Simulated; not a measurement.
# TaSnO3: substituted relatives, part 4 of 4

What happens to the structure of TaSnO3 under Sn → Si; O → S? Each swap replaces an element on all its sites; cell and atoms are relaxed again.

DFT r2SCAN, scalar-relativistic, plane waves, PAW. The steps go on from the part before.

**9. Relaxing cell and atoms (TaSnS3)**

input.yaml

```yaml
crystal:
  lattice:
    - [4.8103157311, 0.0, 0.0]
    - [0.0, 4.8103157311, 0.0]
    - [0.0, 0.0, 4.8103157311]
  atoms:
    - { symbol: Ta, position: [0.5, 0.5, 0.5] }
    - { symbol: Sn, position: [0.0, 0.0, 0.0] }
    - { symbol: S, position: [0.0, 0.5, 0.5] }
    - { symbol: S, position: [0.5, 0.0, 0.5] }
    - { symbol: S, position: [0.5, 0.5, 0.0] }
basis:
  ecutwfc: 500
kpoints:
  mp_grid: { grid: [8, 8, 8] }
hamiltonian:
  xc: r2scan
scf:
  occupations: { method: gaussian, width: 0.1 }
output:
  forces: true
  stress: true
  eigenvalues: true
  write_density: true
  write_potential: true
  elf: true
  volumetric_format: npy
relax:
  adjacent_minimum: "off"
  f_tol: 0.01
  max_steps: 60
  cell: { stress_tol: 0.1 }
```

Run with:

```bash
$ dft run input.yaml --threads 1 --pin off --max-ram 2560MiB --backend cpu --events-out ev --progress --plain --runs-dir out
```

The program printed:

```text
Warning: RAYON_NUM_THREADS=1 ignored (pool sized by the plan → 1); use --threads N
Engine: dft, aarch64-unknown-linux-gnu
Pseudopotentials: kind: paw
Pseudopotential: Ta, paw, valence charge 13, recommended cutoff 500 eV (meta_gga), Ta.paw
Pseudopotential: Sn, paw, valence charge 14, recommended cutoff 500 eV (meta_gga), Sn.paw
Pseudopotential: S, paw, valence charge 6, recommended cutoff 500 eV (meta_gga), S.paw
Functional definition: r2SCAN
  parameter k0 = 0.174
  parameter k1 = 0.065
  parameter a1 = 4.9479
  exchange = r2scan_x(k0 = k0, k1 = k1, a1 = a1)
  correlation = r2scan_c
Crystal: 5 atoms, lattice volume = 111.307 Å³
Basis set: ecut = 500 eV, 2801 PW (Γ), exchange–correlation on 144×144×144 points (64 copies of the dense FFT grid, shifted against one another)
Bands: 28, of which v1, the nominal top of the filled ones, is band 23 counted from 1 (22 counted from 0)
Symmetry: 48 space group operations
Space group: Pm-3m (ITA 221), of the structure as read, at distance tolerance 4.8e-5 Å
k-points: 35 of 512
Non-local potential: Ta, projectors of the file, l = 0: 3, l = 1: 2, l = 2: 2, l = 3: 1
Non-local potential: Sn, projectors of the file, l = 0: 2, l = 1: 2, l = 2: 2, l = 3: 2
Non-local potential: S, projectors of the file, l = 0: 2, l = 1: 2, l = 2: 2
PAW form: soft (Blöchl's): semilocal exchange-correlation on the pseudo side does not see the compensation charge
PAW frozen core: Ta, regenerated for the run's functional (the file was generated under x = pbe(κ = 0.804, μ = 0.2195149727645171), c = pbe(β = 0.06672455060314922))
PAW frozen core: Sn, regenerated for the run's functional (the file was generated under x = pbe(κ = 0.804, μ = 0.2195149727645171), c = pbe(β = 0.06672455060314922))
PAW frozen core: S, regenerated for the run's functional (the file was generated under x = pbe(κ = 0.804, μ = 0.2195149727645171), c = pbe(β = 0.06672455060314922))
PAW one-centre angular grid: Ta, 590 points (default); XC on 160 Gauss nodes
PAW one-centre angular grid: Sn, 590 points (default); XC on 249 of its mesh's 2787 points in the sphere
PAW one-centre angular grid: S, 302 points (default); XC on 160 Gauss nodes
Initial density: superposition of atomic densities (neutral atoms: chi_scale 0, normalization atom), corrected by the library's trained network
Initial wavefunctions: pseudopotential atomic-orbital guess
Functional: x = r2scan, c = r2scan; τ floored in thin density (d = 2e-4 eV/Å³)
SCF iter   1: F=—  HF=-18703.063563 eV  |F-HF|=—  |Δ(HF+E_count)|=         —  Δρ=7.43e-3  dr2=1.42e-1  dr2_τ=4.30e-2  ethr=1.77e-3  ⟨swp⟩=6.2  Hψ=4433  notcnv=0
preconditioner: auto → Resta (q_TF=auto, 2.346 Å⁻¹)  ε∞=6.2  [insulator: Δε(μ)=0.153 eV  Ē_g=8.015 eV  σ=0.100 eV  W_gap=0.72  n_scr=26 (ndim 8)  ℏωp=18.3 eV  f_vac=0.000  D(μ)=1.28/eV (n_scr^D=6)  ε∞_Penn≈6.2]
SCF iter   2: F=—  HF=-18703.081387 eV  |F-HF|=—  |Δ(HF+E_count)|=   1.78e-2  Δρ=4.30e-3  dr2=3.93e-2  dr2_τ=4.68e-4  ethr=3.15e-4  ⟨swp⟩=1.9  Hψ=1377  notcnv=0  defer=23
SCF iter   3: F=—  HF=-18703.075169 eV  |F-HF|=—  |Δ(HF+E_count)|=   6.22e-3  Δρ=1.29e-3  dr2=3.83e-3  dr2_τ=7.17e-4  ethr=8.74e-5  ⟨swp⟩=2.0  Hψ=1325  notcnv=0  defer=23
SCF iter   4: F=—  HF=-18703.074635 eV  |F-HF|=—  |Δ(HF+E_count)|=   5.34e-4  Δρ=4.41e-4  dr2=2.37e-4  dr2_τ=7.74e-6  ethr=8.51e-6  ⟨swp⟩=2.1  Hψ=1364  notcnv=0  defer=23
SCF iter   5: F=—  HF=-18703.074751 eV  |F-HF|=—  |Δ(HF+E_count)|=   1.15e-4  Δρ=8.69e-5  dr2=6.44e-6  dr2_τ=1.16e-6  ethr=5.26e-7  ⟨swp⟩=2.2  Hψ=1481  notcnv=0  defer=23
SCF iter   6: F=—  HF=-18703.074760 eV  |F-HF|=—  |Δ(HF+E_count)|=   9.63e-6  Δρ=1.60e-5  dr2=2.47e-7  dr2_τ=4.79e-8  ethr=1.43e-8  ⟨swp⟩=2.0  Hψ=1499  notcnv=0  defer=23
SCF iter   7: F=-18703.074761 eV  HF=-18703.074761 eV  |F-HF|=8.06e-9  |Δ(HF+E_count)|=   3.21e-7  Δρ=3.38e-6  dr2=1.39e-8  dr2_τ=4.25e-10  ethr=2.22e-10  ⟨swp⟩=13.4  Hψ=7560  notcnv=0
SCF 1 converged in 7 iterations: F = -18703.074761 eV  dr2 = 1.39e-8
relax step   1: F+E_penalty+E_count = -18703.07476075 eV  Δ(F+E_penalty+E_count) = +0.000e0 eV  max|allowed force component| = 8.967e-30 eV/Å  Δτ_max = 0.0000 Å  P = -0.550 GPa  Ω = 111.307 Å³  (7 SCF iters, dr2 threshold 1.00e-7 eV, accepted)
Crystal: 5 atoms, lattice volume = 110.497 Å³
Initial density: handed on by an earlier stage of this run
Initial wavefunctions: those handed on with the density
iter 1 solved again at ethr=3.29e-6 eV; its pass at ethr=3.10e-3 eV (dr2=1.48e-3 eV) is discarded
SCF iter   1: F=—  HF=-18703.074145 eV  |F-HF|=—  |Δ(HF+E_count)|=         —  Δρ=6.72e-4  dr2=1.53e-3  dr2_τ=1.17e-3  ethr=3.29e-6  ⟨swp⟩=2.0  Hψ=5337  notcnv=0
preconditioner: auto → Kerker (q_TF=auto, 2.349 Å⁻¹)  [metal: Δε(μ)=0.119 eV  Ē_g=7.946 eV  σ=0.100 eV  W_gap=0.49  n_scr=26 (ndim 8)  ℏωp=18.4 eV  f_vac=0.000  D(μ)=0.93/eV (n_scr^D=0)]
SCF iter   2: F=—  HF=-18703.075888 eV  |F-HF|=—  |Δ(HF+E_count)|=   1.74e-3  Δρ=3.03e-4  dr2=2.52e-4  dr2_τ=3.10e-5  ethr=3.29e-6  ⟨swp⟩=2.0  Hψ=1432  notcnv=0
SCF iter   3: F=—  HF=-18703.075851 eV  |F-HF|=—  |Δ(HF+E_count)|=   3.70e-5  Δρ=1.51e-4  dr2=7.43e-5  dr2_τ=1.74e-6  ethr=5.59e-7  ⟨swp⟩=1.1  Hψ=985  notcnv=0
SCF iter   4: F=—  HF=-18703.075837 eV  |F-HF|=—  |Δ(HF+E_count)|=   1.40e-5  Δρ=3.68e-5  dr2=1.53e-6  dr2_τ=7.30e-8  ethr=1.65e-7  ⟨swp⟩=2.0  Hψ=1422  notcnv=0
SCF iter   5: F=-18703.075837 eV  HF=-18703.075837 eV  |F-HF|=4.21e-8  |Δ(HF+E_count)|=   4.78e-7  Δρ=8.56e-6  dr2=1.91e-7  dr2_τ=5.93e-9  ethr=1.11e-9  ⟨swp⟩=10.8  Hψ=7511  notcnv=0
SCF 2 converged in 5 iterations: F = -18703.075837 eV  dr2 = 1.91e-7
relax step   2: F+E_penalty+E_count = -18703.07583716 eV  Δ(F+E_penalty+E_count) = -1.076e-3 eV  max|allowed force component| = 8.283e-30 eV/Å  Δτ_max = 0.0000 Å  P = +0.174 GPa  Ω = 110.497 Å³  energy of the carried Pulay correction = +1.152e-4 eV  (5 SCF iters, dr2 threshold 5.00e-7 eV, accepted)
Crystal: 5 atoms, lattice volume = 110.690 Å³
iter 1 solved again at ethr=1.79e-7 eV; its pass at ethr=3.10e-3 eV (dr2=8.04e-5 eV) is discarded
SCF iter   1: F=—  HF=-18703.075816 eV  |F-HF|=—  |Δ(HF+E_count)|=         —  Δρ=1.59e-4  dr2=8.30e-5  dr2_τ=6.71e-5  ethr=1.79e-7  ⟨swp⟩=2.0  Hψ=5356  notcnv=0
preconditioner: auto → Resta (q_TF=auto, 2.348 Å⁻¹)  ε∞=6.3  [insulator: Δε(μ)=0.117 eV  Ē_g=7.941 eV  σ=0.100 eV  W_gap=0.52  n_scr=26 (ndim 8)  ℏωp=18.3 eV  f_vac=0.000  D(μ)=0.93/eV (n_scr^D=0)  ε∞_Penn≈6.3]
SCF iter   2: F=—  HF=-18703.075918 eV  |F-HF|=—  |Δ(HF+E_count)|=   1.02e-4  Δρ=7.00e-5  dr2=8.49e-6  dr2_τ=2.52e-6  ethr=1.79e-7  ⟨swp⟩=2.0  Hψ=1423  notcnv=0
SCF iter   3: F=—  HF=-18703.075914 eV  |F-HF|=—  |Δ(HF+E_count)|=   3.84e-6  Δρ=3.36e-5  dr2=2.14e-6  dr2_τ=4.72e-8  ethr=1.89e-8  ⟨swp⟩=2.3  Hψ=1284  notcnv=0
SCF iter   4: F=-18703.075914 eV  HF=-18703.075914 eV  |F-HF|=5.58e-9  |Δ(HF+E_count)|=   3.53e-7  Δρ=6.62e-6  dr2=4.63e-8  dr2_τ=2.34e-9  ethr=1.68e-10  ⟨swp⟩=7.5  Hψ=6802  notcnv=0
SCF 3 converged in 4 iterations: F = -18703.075914 eV  dr2 = 4.63e-8
relax step   3: F+E_penalty+E_count = -18703.07591362 eV  Δ(F+E_penalty+E_count) = -7.646e-5 eV  max|allowed force component| = 6.521e-30 eV/Å  Δτ_max = 0.0000 Å  P = -0.001 GPa  Ω = 110.690 Å³  energy of the carried Pulay correction = +8.766e-5 eV  (4 SCF iters, dr2 threshold 7.54e-8 eV, accepted)
Initial wavefunctions: pseudopotential atomic-orbital guess (no wavefunctions were taken with the density)
iter 1 solved again at ethr=1.09e-7 eV; its pass at ethr=3.10e-3 eV (dr2=4.89e-5 eV) is discarded
SCF iter   1: F=—  HF=-18703.075817 eV  |F-HF|=—  |Δ(HF+E_count)|=         —  Δρ=9.05e-6  dr2=5.03e-8  dr2_τ=4.79e-8  ethr=1.09e-7  ⟨swp⟩=3.7  Hψ=7207  notcnv=0
preconditioner: auto → Resta (q_TF=auto, 2.348 Å⁻¹)  ε∞=6.3  [insulator: Δε(μ)=0.117 eV  Ē_g=7.940 eV  σ=0.100 eV  W_gap=0.51  n_scr=26 (ndim 8)  ℏωp=18.3 eV  f_vac=0.000  D(μ)=0.93/eV (n_scr^D=0)  ε∞_Penn≈6.3]
SCF iter   2: F=—  HF=-18703.075821 eV  |F-HF|=—  |Δ(HF+E_count)|=   4.12e-6  Δρ=4.94e-6  dr2=1.66e-8  dr2_τ=2.42e-9  ethr=1.12e-10  ⟨swp⟩=2.6  Hψ=1784  notcnv=0
SCF iter   3: F=—  HF=-18703.075821 eV  |F-HF|=—  |Δ(HF+E_count)|=   8.41e-9  Δρ=1.09e-6  dr2=1.97e-9  dr2_τ=3.23e-10  ethr=3.68e-11  ⟨swp⟩=2.7  Hψ=1760  notcnv=0
SCF iter   4: F=-18703.075821 eV  HF=-18703.075821 eV  |F-HF|=0.00e0  |Δ(HF+E_count)|=  1.53e-10  Δρ=3.45e-7  dr2=1.44e-10  dr2_τ=3.84e-11  ethr=1.00e-12  ⟨swp⟩=5.9  Hψ=5415  notcnv=0
SCF 4 converged in 4 iterations: F = -18703.075821 eV  dr2 = 1.44e-10
relax step   4: F+E_penalty+E_count = -18703.07582084 eV  Δ(F+E_penalty+E_count) = +9.278e-5 eV  max|allowed force component| = 4.799e-30 eV/Å  Δτ_max = 0.0000 Å  P = -0.002 GPa  Ω = 110.690 Å³  stress off target by 1.52e-3 GPa  SCF on the basis re-selected at this cell (its energy is not comparable with the rows above)  (4 SCF iters)
basis re-selected at this cell: Δ(F+E_penalty+E_count) = +9.278e-5 eV, ΔP = -0.000 GPa vs the last step (what re-selecting the basis moved, of the pressure what is left beyond the Pulay correction that the steps carried, after the strain that the cell walked since its last selection, with what the two solves' SCF thresholds leave and, on support functions, any second-order correction that the steps lacked; it is no measure of the basis error at this ecutwfc). This SCF's stress stands 1.52e-3 GPa from its target on what of the cell is left free (relax.cell.stress_tol is 1.00e-1 GPa) and its largest allowed force component is 4.80e-30 eV/Å (relax.f_tol is 1.00e-2 eV/Å): within both
SCF converged after 4 iterations
Free energy (F): -18703.075821 eV
Harris-Foulkes:  -18703.075821 eV  (|F-HF|=0.00e0)
Internal energy: -18703.071154 eV  (E = F + TS)
E sigma→0 (E₀):  -18703.073487 eV
Entropy (-TS):   -0.004667 eV (-0.933 meV/atom)
Fermi energy:    9.596799 eV
--- Per-component energies (eV) ---
  E_band       = -347.610706
  E_kinetic    = 870.961452
  E_local      = -2250.065126  (includes V_loc(G=0)·N_el)
  E_nonlocal   = 65.017384
  E_hartree    = 1017.846267
  E_xc         = -855.234881
  E_vxc        = -609.592156  (∫ρ·V_xc dr)
  E_paw        = -14404.867824  (= ΣΔE_a)
  E_vpaw       = -490.146770  (= ΣTr[D̂ρ^β])
  E_aug_tail   = 0.000078  (compensation charges beyond the density's cutoff)
  E_vtau       = 30.521818  (kinetic-family band-sum trace: ∫τ·v_τ [+ j·A + Jᵃ·Aᵃ] dr)
  E_ewald      = -3146.378243
  E_core_change = -0.350261  (= ΣΔE_core)
  E_smearing   = -0.004667  (= −TS)
  E_closure    = 0.000000  (closes the sum)
  Σ components = -18703.075821   (vs F -18703.075821, Δ=0.00e0)
--- Forces (eV/Å), atoms counted from 1 ---
  atom   1  Ta     0.00000000    -0.00000000     0.00000000
  atom   2  Sn    -0.00000000     0.00000000     0.00000000
  atom   3  S     -0.00000000    -0.00000000     0.00000000
  atom   4  S     -0.00000000    -0.00000000    -0.00000000
  atom   5  S     -0.00000000     0.00000000     0.00000000
  max |Σ_I F_I| component: 5.46e-30 eV/Å
--- Stress (GPa, compression-positive) ---
       -0.001516       0.000000      -0.000000
        0.000000      -0.001516      -0.000000
       -0.000000      -0.000000      -0.001516
  P = ⅓ Tr σ = -0.0015 GPa (-0.015 kbar)
--- Band table (eV; the first three rows and the last of 35) ---
  k-point 0: bands = ["-61.6297", "-27.5017", "-27.5017", "-27.5017", "-14.3841", "-14.3841", "-14.3784", "-14.3784", "-14.3784", "-5.8272", "-4.1411", "-4.1411", "2.3808", "4.1694", "4.1694", "4.1694", "7.0692", "7.0692", "7.0692", "7.5105", "7.5105", "7.5105", "8.4614", "8.4614", "8.4614", "11.0632", "11.0632", "12.3072"]
  k-point 1: bands = ["-61.6296", "-27.5032", "-27.5016", "-27.5016", "-14.3840", "-14.3836", "-14.3785", "-14.3785", "-14.3783", "-5.7565", "-4.1373", "-4.1333", "2.1875", "4.2200", "4.2200", "4.2658", "6.6992", "6.6992", "6.9806", "7.0550", "7.4207", "7.4207", "8.4723", "9.0659", "9.0659", "11.0798", "11.2911", "12.0862"]
  k-point 2: bands = ["-61.6296", "-27.5068", "-27.5016", "-27.5016", "-14.3839", "-14.3826", "-14.3788", "-14.3788", "-14.3783", "-5.5722", "-4.1281", "-4.1237", "1.8743", "4.0430", "4.3713", "4.3713", "6.0376", "6.0376", "6.7504", "6.7824", "7.4664", "7.4664", "8.4989", "10.0349", "10.0349", "10.6480", "11.1119", "11.6447"]
  k-point 34: bands = ["-61.6294", "-27.5115", "-27.5115", "-27.5115", "-14.3809", "-14.3809", "-14.3809", "-14.3794", "-14.3794", "-3.9245", "-3.9245", "-3.9245", "1.7358", "2.0490", "3.1669", "3.1669", "3.1669", "3.6069", "3.6069", "8.5392", "8.5392", "8.5392", "10.7327", "10.7327", "10.7327", "13.7937", "13.7937", "13.7937"]
--- Relaxed structure (3 steps of the walk, 3 accepted, 1 SCFs on fresh bases) ---
  F+E_penalty+E_count = -18703.07582084 eV   max|allowed force component| = 4.799e-30 eV/Å   (the final SCF, on the basis selected at the relaxed cell)
  cell:  # Å, volume = 110.6903 Å³
    - [4.801421219280325, 4.012354050806742e-34, 4.975319023000359e-34]
    - [3.691365726742202e-34, 4.801421219280325, 1.6049416203226965e-35]
    - [4.65433069893582e-34, 1.6049416203226965e-35, 4.801421219280325]
  atoms:
    - { symbol: Ta, position: [0.5, 0.5, 0.5] }
    - { symbol: Sn, position: [-1.3033038899975931e-36, -1.5232364214236047e-37, 5.473876337986219e-38] }
    - { symbol: S, position: [-1.3033038900089747e-36, 0.5, 0.5] }
    - { symbol: S, position: [0.5, 9.937692161217505e-38, 0.5] }
    - { symbol: S, position: [0.5, 0.5, -1.5378985901654039e-37] }
```

It took 64 s on 1 thread of Arm Neoverse V1, shared host; peak memory 0.63 GiB.

The steps of the relaxation:

| step | E - E(step 1) (eV/cell) | largest force component (eV/Å) | pressure (GPa) | volume (Å³) |
| --- | --- | --- | --- | --- |
| 1 | 0.0000 | 0.0000 | -0.55 | 111.31 |
| 2 | -0.0011 | 0.0000 | 0.17 | 110.50 |
| 3 | -0.0012 | 0.0000 | 0.00 | 110.69 |
| 4 | -0.0011 | 0.0000 | 0.00 | 110.69 |

Step 1 is the start. Step 4 repeats the geometry before it on a plane-wave basis chosen anew for that cell, so its energy need not be comparable with the rows above.

|  | before | after | change |
| --- | --- | --- | --- |
| a (Å) | 4.810 | 4.801 | -0.2 % |
| b (Å) | 4.810 | 4.801 | -0.2 % |
| c (Å) | 4.810 | 4.801 | -0.2 % |
| volume (Å³/atom) | 22.26 | 22.14 | -0.6 % |
| shortest distance (Å) | 2.405 | 2.401 | -0.2 % |
| space group (0.01 Å) | Pm-3m | Pm-3m | same |

The run keeps the 48 symmetry operations of the start, so it could not have lowered the symmetry.

Density in a lattice plane of the grid's cell (edges 4.80 and 4.80 Å, at 0.500 of the third edge), which holds Ta and S.

Values in e/Å³, 12 rows by 12 columns:
```
0.03 0.04 0.07 0.22 0.68 1.12 1.00 1.12 0.68 0.22 0.07 0.04
0.08 0.07 0.08 0.15 0.40 0.80 1.01 0.80 0.40 0.15 0.08 0.07
0.26 0.22 0.15 0.15 0.24 0.45 0.57 0.45 0.24 0.15 0.15 0.22
0.81 0.68 0.40 0.24 0.36 1.07 1.67 1.07 0.36 0.24 0.40 0.68
0.88 1.12 0.80 0.45 1.07 3.49 4.29 3.49 1.07 0.45 0.80 1.12
0.13 1.00 1.01 0.57 1.67 4.29 3.61 4.29 1.67 0.57 1.01 1.00
0.88 1.12 0.80 0.45 1.07 3.49 4.29 3.49 1.07 0.45 0.80 1.12
0.81 0.68 0.40 0.24 0.36 1.07 1.67 1.07 0.36 0.24 0.40 0.68
0.26 0.22 0.15 0.15 0.24 0.45 0.57 0.45 0.24 0.15 0.15 0.22
0.08 0.07 0.08 0.15 0.40 0.80 1.01 0.80 0.40 0.15 0.08 0.07
0.03 0.04 0.07 0.22 0.68 1.12 1.00 1.12 0.68 0.22 0.07 0.04
0.02 0.03 0.08 0.26 0.81 0.88 0.13 0.88 0.81 0.26 0.08 0.03
```
Columns run along the first of these edges and rows up along the second, over one cell in 12 and 12 even steps from the bottom left corner. Atoms in the plane (fractional): Ta at (0.50, 0.50), S at (1.00, 0.50), S at (0.50, 1.00).

ELF in the same plane.

Ten even steps from '0' (0.01) to '9' (0.85):
```
000025799963136999752000
000013689997779998631000
110001478999999987410001
543211246889998864211234
887532123444444432123578
999874211123332111247899
999986312356765321368999
779998423788888732489997
126998425875357852489962
005998425862026852489950
126998425875357852489962
779998423788888732489997
999986312356765321368999
999874211123332111247899
887532123444444432123578
543211246889998864211234
110001478999999987410001
000013689997779998631000
000025799963136999752000
000025899840004899852000
```
Columns run along the first of these edges and rows up along the second, over one cell in 24 and 20 even steps from the bottom left corner. Atoms in the plane (fractional): Ta at (0.50, 0.50), S at (1.00, 0.50), S at (0.50, 1.00).

Both are smooth fields of the valence electrons: close to the nuclei they are not physical.

The highest ELF values outside the cores: 0.86 in the shell around S, 0.8 Å from S.

**10. Side by side**

Lengths are those of the vectors of the cell that was run:

```csv
swap,formula,volume (Å³/atom),a (Å),b (Å),c (Å),gap (eV),space group,ΔH_f (eV/atom)
none,TaSnO3,13.18,4.040,4.040,4.040,metal,Pm-3m (221),-2.055
Sn → Si,TaSiO3,12.63,3.983,3.983,3.983,metal,Pm-3m (221),-1.664
O → S,TaSnS3,22.14,4.801,4.801,4.801,metal,Pm-3m (221),-0.533
```

Lengths are those of the computed cell. Formation energies count from the elements' standard states in the same functional (gases as molecules), at zero temperature and without zero-point motion.

**11. Summary of results**

The summary covers parts 1 to 4.

```
        quantity                                                value
Sn → Si (TaSiO3)  12.63 Å³/atom, gap none (metal), ΔH_f -1.66 eV/atom
  O → S (TaSnS3)  22.14 Å³/atom, gap none (metal), ΔH_f -0.53 eV/atom
```

**Reading.** Per atom and against the relaxed parent, TaSnS3 is the largest of the new crystals (+67.9 %) and TaSiO3 the smallest (-4.2 %). All of them are metals at this level. TaSnO3 has the lowest formation energy in this structure (-2.06 eV/atom). A negative value alone does not show stability: other structures and competing compounds were not computed. The runs treat Ta without spin-orbit coupling. Spin polarisation is off in the runs that give these values; a magnetic solution could lie lower.
